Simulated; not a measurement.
The system is InCu.

```
In Cu
1.0
     4.17664    0.00000    0.00000
    -2.08832    3.61707    0.00000
     0.00000    0.00000    4.93565
In Cu
2 2
Direct
  0.66667 0.33333 0.75000
  0.33333 0.66667 0.25000
  0.00000 0.00000 0.00000
  0.00000 0.00000 0.50000
```

The cell comes from a database or a generator and needn't be the stable form of this composition.

Base run:

- Program: an electronic-structure code
- Functional: LDA
- Potentials or basis: all-electron LAPW, scalar-relativistic
- Cutoff: 296 eV
- Density cutoff: 1185 eV
- Basis error allowed: 0.002 eV/atom
- k mesh: 7 × 7 × 6
- Occupations: fermi-dirac, width 0.05 eV
- Spin: no spin polarisation

Its results: pressure -5.1 GPa.

Q: The run is repeated on the same cell with these changes: functional from LDA to PBEsol. What comes out?

A: Pressure -1.9 GPa.

PBEsol binds less tightly than LDA, so the same cell stands under more pressure.

Not every run made on this cell is shown here.

Wall times with 4 atoms in the input: LDA band structure, 25 s; PBEsol band structure, 26 s. They ran on 2 threads of Intel Xeon Platinum 8259CL (Skylake/Cascade Lake). This isn't a like-for-like benchmark. The hosts were shared with other jobs. The program was a development build.
